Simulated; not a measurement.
# ZrIn: a line through an energy map, part 2 of 2

Aim: follow the energy of ZrIn (R-3m, No. 166; 2 atoms in the cell) along one coordinate, c/a of the conventional cell, with the other held at volume per atom = 20.35 Å³.

DFT PBEsol, scalar-relativistic, plane waves, PAW.

## Step 6: Point (20.35 Å³, 5.23)

The input, input.yaml:

```yaml
crystal:
  lattice:
    - [1.4992387258, 0.8655858819, 5.2263461982]
    - [-1.4992387258, 0.8655858819, 5.2263461982]
    - [0.0, -1.7311717638, 5.2263461982]
  atoms:
    - { symbol: Zr, position: [0.5, 0.5, 0.5] }
    - { symbol: In, position: [0.0, 0.0, 0.0] }
basis:
  ecutwfc: 420
kpoints:
  mp_grid: { grid: [18, 18, 18] }
hamiltonian:
  xc: pbesol
  pseudopotentials: { kind: paw }
scf:
  occupations: { method: gaussian, width: 0.15 }
output:
  forces: true
  stress: true
  eigenvalues: true
```

Run with:

```console
$ dft run input.yaml --threads 1 --pin off --max-ram 2048MiB --backend cpu --events-out ev --progress --plain --runs-dir out
```

Output:

```text
Warning: RAYON_NUM_THREADS=1 ignored (pool sized by the plan → 1); use --threads N
basis.fft_grid_basis auto: the FFT boxes are laid along the combinations [[1, 0, -1], [0, 1, -1], [0, 0, 1]] of the cell's own vectors, 2.998, 2.998 and 5.506 Å long. The dense box has 24×24×40 points. Along the cell's own vectors, as sized, it would have 40×40×40, 2.78 times as many. Of the 12 symmetry operations that the crystal satisfies within crystal.symmetry.tolerance (time reversal apart; of a slab, those that keep its plane) the dense box along the cell's own vectors carries 12, and the one as laid loses 8 of those. basis.fft_grid_basis: typed keeps the cell's own vectors: state it where this run's energies or levels are differenced outside the engine with another run's, or held beside a run that keeps those vectors.
Engine: dft, aarch64-unknown-linux-gnu
Pseudopotentials: kind: paw
Pseudopotential: Zr, paw, valence charge 12, recommended cutoff 420 eV (normal), Zr.paw
Pseudopotential: In, paw, valence charge 13, recommended cutoff 420 eV (normal), In.paw
Functional definition: PBEsol
  exchange = pbesol_x
  correlation = pbesol_c
Crystal: 2 atoms, lattice volume = 40.694 Å³
Basis set: ecut = 420 eV, 791 PW (Γ), FFT grids on a1−a3, a2−a3, a3, exchange–correlation on 48×48×80 points (8 copies of the dense FFT grid, shifted against one another)
Bands: 17, of which v1, the nominal top of the filled ones, is band 13 counted from 1 (12 counted from 0)
Symmetry: 12 space group operations
Space group: R-3m (ITA 166), of the structure as read, at distance tolerance 3.4e-5 Å
k-points: 580 of 5832
Non-local potential: Zr, projectors of the file, l = 0: 3, l = 1: 2, l = 2: 2, l = 3: 2
Non-local potential: In, projectors of the file, l = 0: 2, l = 1: 2, l = 2: 2, l = 3: 2
PAW form: soft (Blöchl's): semilocal exchange-correlation on the pseudo side does not see the compensation charge
PAW frozen core: Zr, regenerated for the run's functional, and the local potential with it (the file was generated under x = pbe(κ = 0.804, μ = 0.2195149727645171), c = pbe(β = 0.06672455060314922))
PAW frozen core: In, regenerated for the run's functional, and the local potential with it (the file was generated under x = pbe(κ = 0.804, μ = 0.2195149727645171), c = pbe(β = 0.06672455060314922))
PAW one-centre angular grid: Zr, 590 points (default); XC on 64 Gauss nodes
PAW one-centre angular grid: In, 590 points (default); XC on 64 Gauss nodes
Initial density: superposition of atomic densities (neutral atoms: chi_scale 0, normalization atom), corrected by the library's trained network
Initial wavefunctions: pseudopotential atomic-orbital guess
Functional: x = pbesol(κ = 0.804, μ = 0.12345679012345678), c = pbesol(β = 0.046)
SCF iter   1: F=—  HF=-9654.313849 eV  |F-HF|=—  |Δ(HF+E_count)|=         —  Δρ=6.61e-3  dr2=2.61e-2  ethr=1.77e-3  ⟨swp⟩=5.0  Hψ=44301  notcnv=0
preconditioner: auto → Kerker (q_TF=auto, 2.516 Å⁻¹)  [metal: Δε(μ)=0.002 eV  Ē_g=17.127 eV  σ=0.150 eV  W_gap=0.01  n_scr=10 (ndim 8)  ℏωp=27.9 eV  f_vac=0.000  D(μ)=1.56/eV (n_scr^D=16)]
SCF iter   2: F=—  HF=-9654.309073 eV  |F-HF|=—  |Δ(HF+E_count)|=   4.78e-3  Δρ=3.51e-3  dr2=6.91e-3  ethr=1.04e-4  ⟨swp⟩=1.1  Hψ=14530  notcnv=0
SCF iter   3: F=—  HF=-9654.307679 eV  |F-HF|=—  |Δ(HF+E_count)|=   1.39e-3  Δρ=3.83e-4  dr2=5.34e-5  ethr=2.76e-5  ⟨swp⟩=2.3  Hψ=12660  notcnv=0
SCF iter   4: F=—  HF=-9654.307680 eV  |F-HF|=—  |Δ(HF+E_count)|=   1.90e-6  Δρ=9.64e-5  dr2=2.68e-6  ethr=2.14e-7  ⟨swp⟩=2.0  Hψ=14163  notcnv=0
SCF iter   5: F=—  HF=-9654.307679 eV  |F-HF|=—  |Δ(HF+E_count)|=   1.05e-6  Δρ=3.14e-5  dr2=3.55e-7  ethr=1.07e-8  ⟨swp⟩=2.3  Hψ=16370  notcnv=0
SCF iter   6: F=-9654.307679 eV  HF=-9654.307679 eV  |F-HF|=1.76e-9  |Δ(HF+E_count)|=   2.73e-8  Δρ=5.67e-6  dr2=9.62e-9  ethr=4.00e-10  ⟨swp⟩=5.4  Hψ=44510  notcnv=0
SCF 1 converged in 6 iterations: F = -9654.307679 eV  dr2 = 9.62e-9
SCF converged after 6 iterations
Free energy (F): -9654.307679 eV
Harris-Foulkes:  -9654.307679 eV  (|F-HF|=1.76e-9)
Internal energy: -9654.289383 eV  (E = F + TS)
E sigma→0 (E₀):  -9654.298531 eV
Entropy (-TS):   -0.018297 eV (-9.148 meV/atom)
Fermi energy:    15.024401 eV
--- Per-component energies (eV) ---
  E_band       = -46.831879
  E_kinetic    = 581.771640
  E_local      = -1490.819182  (includes V_loc(G=0)·N_el)
  E_nonlocal   = 449.976804
  E_hartree    = 544.744468
  E_xc         = -377.044270
  E_vxc        = -294.318581  (∫ρ·V_xc dr)
  E_paw        = -6983.210614  (= ΣΔE_a)
  E_vpaw       = -382.932955  (= ΣTr[D̂ρ^β])
  E_aug_tail   = 0.000048  (compensation charges beyond the density's cutoff)
  E_ewald      = -2380.109899
  E_core_change = 0.401623  (= ΣΔE_core)
  E_smearing   = -0.018297  (= −TS)
  E_closure    = 0.000000  (closes the sum)
  Σ components = -9654.307679   (vs F -9654.307679, Δ=0.00e0)
--- Forces (eV/Å), atoms counted from 1 ---
  atom   1  Zr    -0.00000000     0.00000000     0.00000000
  atom   2  In     0.00000000    -0.00000000     0.00000000
  max |Σ_I F_I| component: 1.64e-32 eV/Å
--- Stress (GPa, compression-positive) ---
       13.229964      -0.000000       0.000000
       -0.000000      13.229964       0.000000
       -0.000000       0.000000       0.057214
  P = ⅓ Tr σ = 8.8390 GPa (88.390 kbar)
--- Band table (eV; the first three rows and the last of 580) ---
  k-point 0: bands = ["-33.5498", "-11.7846", "-10.8892", "-10.8892", "0.2219", "0.3085", "0.3085", "0.7941", "0.7941", "5.2366", "12.0079", "12.7119", "16.3564", "16.3564", "19.0287", "19.1209", "19.1209"]
  k-point 1: bands = ["-33.5438", "-11.7779", "-10.9330", "-10.8988", "0.2366", "0.3036", "0.3273", "0.7803", "0.7914", "5.3132", "12.1035", "12.7387", "16.2254", "16.4585", "18.9943", "19.0591", "19.1083"]
  k-point 2: bands = ["-33.5263", "-11.7587", "-11.0576", "-10.9262", "0.2460", "0.3217", "0.3817", "0.7409", "0.7837", "5.5432", "12.3337", "12.8509", "15.8940", "16.7611", "18.7497", "18.8856", "19.2457"]
  k-point 579: bands = ["-33.5496", "-11.7986", "-10.8897", "-10.8897", "0.2298", "0.3107", "0.3107", "0.7986", "0.7986", "6.0379", "9.5840", "13.3750", "16.2944", "16.2944", "19.0075", "19.0075", "21.4926"]
```

It took 33 s on 1 thread of Arm Neoverse N1, shared host; peak memory 0.6 GiB.

That is 92 meV/atom from the zero.

## Step 7: The run at (20.35 Å³, 5.73)

input.yaml: that of step 6 with these lines changed.

```diff
@@ -2,5 +2,5 @@
   lattice:
-    - [1.4992387258, 0.8655858819, 5.2263461982]
-    - [-1.4992387258, 0.8655858819, 5.2263461982]
-    - [0.0, -1.7311717638, 5.2263461982]
+    - [1.4544498465, 0.8397270104, 5.5531864772]
+    - [-1.4544498465, 0.8397270104, 5.5531864772]
+    - [0.0, -1.6794540208, 5.5531864772]
   atoms:
```

Run with:

```console
$ dft run input.yaml --threads 1 --pin off --max-ram 2048MiB --backend cpu --events-out ev --progress --plain --runs-dir out
```

Output:

```text
Warning: RAYON_NUM_THREADS=1 ignored (pool sized by the plan → 1); use --threads N
basis.fft_grid_basis auto: the FFT boxes are laid along the combinations [[1, 0, -1], [0, 1, -1], [0, 0, 1]] of the cell's own vectors, 2.909, 2.909 and 5.802 Å long. The dense box has 20×20×40 points. Along the cell's own vectors, as sized, it would have 40×40×40, 4.00 times as many. Of the 12 symmetry operations that the crystal satisfies within crystal.symmetry.tolerance (time reversal apart; of a slab, those that keep its plane) the dense box along the cell's own vectors carries 12, and the one as laid loses 8 of those. basis.fft_grid_basis: typed keeps the cell's own vectors: state it where this run's energies or levels are differenced outside the engine with another run's, or held beside a run that keeps those vectors.
Engine: dft, aarch64-unknown-linux-gnu
Pseudopotentials: kind: paw
Pseudopotential: Zr, paw, valence charge 12, recommended cutoff 420 eV (normal), Zr.paw
Pseudopotential: In, paw, valence charge 13, recommended cutoff 420 eV (normal), In.paw
Functional definition: PBEsol
  exchange = pbesol_x
  correlation = pbesol_c
Crystal: 2 atoms, lattice volume = 40.694 Å³
Basis set: ecut = 420 eV, 793 PW (Γ), FFT grids on a1−a3, a2−a3, a3, exchange–correlation on 40×40×80 points (8 copies of the dense FFT grid, shifted against one another)
Bands: 17, of which v1, the nominal top of the filled ones, is band 13 counted from 1 (12 counted from 0)
Symmetry: 12 space group operations
Space group: R-3m (ITA 166), of the structure as read, at distance tolerance 3.4e-5 Å
k-points: 580 of 5832
Non-local potential: Zr, projectors of the file, l = 0: 3, l = 1: 2, l = 2: 2, l = 3: 2
Non-local potential: In, projectors of the file, l = 0: 2, l = 1: 2, l = 2: 2, l = 3: 2
PAW form: soft (Blöchl's): semilocal exchange-correlation on the pseudo side does not see the compensation charge
PAW frozen core: Zr, regenerated for the run's functional, and the local potential with it (the file was generated under x = pbe(κ = 0.804, μ = 0.2195149727645171), c = pbe(β = 0.06672455060314922))
PAW frozen core: In, regenerated for the run's functional, and the local potential with it (the file was generated under x = pbe(κ = 0.804, μ = 0.2195149727645171), c = pbe(β = 0.06672455060314922))
PAW one-centre angular grid: Zr, 590 points (default); XC on 64 Gauss nodes
PAW one-centre angular grid: In, 590 points (default); XC on 64 Gauss nodes
Initial density: superposition of atomic densities (neutral atoms: chi_scale 0, normalization atom), corrected by the library's trained network
Initial wavefunctions: pseudopotential atomic-orbital guess
Functional: x = pbesol(κ = 0.804, μ = 0.12345679012345678), c = pbesol(β = 0.046)
SCF iter   1: F=—  HF=-9653.995113 eV  |F-HF|=—  |Δ(HF+E_count)|=         —  Δρ=6.82e-3  dr2=3.51e-2  ethr=1.77e-3  ⟨swp⟩=5.0  Hψ=46162  notcnv=0
preconditioner: auto → none  [metal: Δε(μ)=0.013 eV  Ē_g=17.182 eV  σ=0.150 eV  W_gap=0.05  n_scr=4 (ndim 8)  ℏωp=27.9 eV  f_vac=0.000  D(μ)=1.24/eV (n_scr^D=4)  sad-step TF]
SCF iter   2: F=—  HF=-9653.991935 eV  |F-HF|=—  |Δ(HF+E_count)|=   3.18e-3  Δρ=4.44e-3  dr2=2.05e-2  ethr=1.40e-4  ⟨swp⟩=1.0  Hψ=14503  notcnv=0
SCF iter   3: F=—  HF=-9653.988892 eV  |F-HF|=—  |Δ(HF+E_count)|=   3.04e-3  Δρ=1.19e-3  dr2=2.64e-3  ethr=8.20e-5  ⟨swp⟩=2.0  Hψ=11109  notcnv=0
SCF iter   4: F=—  HF=-9653.988395 eV  |F-HF|=—  |Δ(HF+E_count)|=   4.96e-4  Δρ=2.14e-4  dr2=8.29e-6  ethr=1.06e-5  ⟨swp⟩=2.0  Hψ=11288  notcnv=0
SCF iter   5: F=—  HF=-9653.988395 eV  |F-HF|=—  |Δ(HF+E_count)|=   6.56e-7  Δρ=5.92e-5  dr2=6.86e-7  ethr=3.31e-8  ⟨swp⟩=2.0  Hψ=14786  notcnv=0
SCF iter   6: F=-9653.988395 eV  HF=-9653.988395 eV  |F-HF|=7.01e-9  |Δ(HF+E_count)|=   4.56e-8  Δρ=1.06e-5  dr2=2.06e-8  ethr=4.00e-10  ⟨swp⟩=5.7  Hψ=44545  notcnv=0
SCF 1 converged in 6 iterations: F = -9653.988395 eV  dr2 = 2.06e-8
SCF converged after 6 iterations
Free energy (F): -9653.988395 eV
Harris-Foulkes:  -9653.988395 eV  (|F-HF|=7.01e-9)
Internal energy: -9653.972656 eV  (E = F + TS)
E sigma→0 (E₀):  -9653.980525 eV
Entropy (-TS):   -0.015739 eV (-7.870 meV/atom)
Fermi energy:    15.134378 eV
--- Per-component energies (eV) ---
  E_band       = -47.219860
  E_kinetic    = 582.528990
  E_local      = -1507.812325  (includes V_loc(G=0)·N_el)
  E_nonlocal   = 450.604972
  E_hartree    = 552.628657
  E_xc         = -377.138187
  E_vxc        = -294.465116  (∫ρ·V_xc dr)
  E_paw        = -6983.516418  (= ΣΔE_a)
  E_vpaw       = -383.334732  (= ΣTr[D̂ρ^β])
  E_aug_tail   = 0.000050  (compensation charges beyond the density's cutoff)
  E_ewald      = -2371.670017
  E_core_change = 0.401623  (= ΣΔE_core)
  E_smearing   = -0.015739  (= −TS)
  E_closure    = -0.000000  (closes the sum)
  Σ components = -9653.988395   (vs F -9653.988395, Δ=0.00e0)
--- Forces (eV/Å), atoms counted from 1 ---
  atom   1  Zr     0.00000000    -0.00000000     0.00000000
  atom   2  In     0.00000000     0.00000000    -0.00000000
  max |Σ_I F_I| component: 1.26e-29 eV/Å
--- Stress (GPa, compression-positive) ---
       19.606122       0.000000      -0.000000
        0.000000      19.606122      -0.000000
       -0.000000      -0.000000      -8.665184
  P = ⅓ Tr σ = 10.1824 GPa (101.824 kbar)
--- Band table (eV; the first three rows and the last of 580) ---
  k-point 0: bands = ["-33.5344", "-11.7544", "-10.6636", "-10.6636", "0.0258", "0.1687", "0.1687", "0.7787", "0.7787", "5.0644", "11.7585", "12.1761", "16.4234", "16.4234", "17.7570", "19.6140", "19.6140"]
  k-point 1: bands = ["-33.5260", "-11.7457", "-10.7205", "-10.6759", "0.0454", "0.1617", "0.1915", "0.7605", "0.7752", "5.1422", "11.8624", "12.2364", "16.2796", "16.5371", "17.7911", "19.4646", "19.5548"]
  k-point 2: bands = ["-33.5017", "-11.7203", "-10.8820", "-10.7111", "0.0711", "0.1713", "0.2579", "0.7088", "0.7652", "5.3769", "12.0818", "12.4757", "15.9218", "16.8740", "17.8673", "19.1328", "19.3888"]
  k-point 579: bands = ["-33.5343", "-11.7627", "-10.6638", "-10.6638", "0.0308", "0.1695", "0.1695", "0.7804", "0.7804", "5.6520", "9.5399", "12.9451", "16.3968", "16.3968", "19.5522", "19.5522", "20.1951"]
```

Run time: 36 s. Hardware: 1 thread of Arm Neoverse N1, shared host; peak memory 0.6 GiB.

That is 251 meV/atom from the zero.

## Step 8: What came out

What follows sums up all 2 parts.

| c/a of the conventional cell | step | energy (meV/atom) | slope (meV/atom per unit) | pressure (GPa) |
| --- | --- | --- | --- | --- |
| 3.98 | 3 | 208 | −297 | 14.18 |
| 4.36 | 4 | 103 | −230 | 11.39 |
| 4.77 | 5 | 48 | −25 | 9.31 |
| 5.23 | 6 | 92 | 213 | 8.84 |
| 5.73 | 7 | 251 | 418 | 10.18 |

Energies count from the relaxed crystal. Slopes come from the forces (and the stress, where the cell changes), not from differences of energies.

What this shows: Along the line the energy is lowest at 4.77, 48 meV/atom from the zero. A fit to energies and slopes at the lowest point and its two neighbours puts the minimum at 4.820, with a curvature of about 550 meV/atom per (unit)². The highest point computed, at 5.73, lies 204 meV/atom above the lowest. This is one cut through a surface in two coordinates; the map's lowest point lies off it.
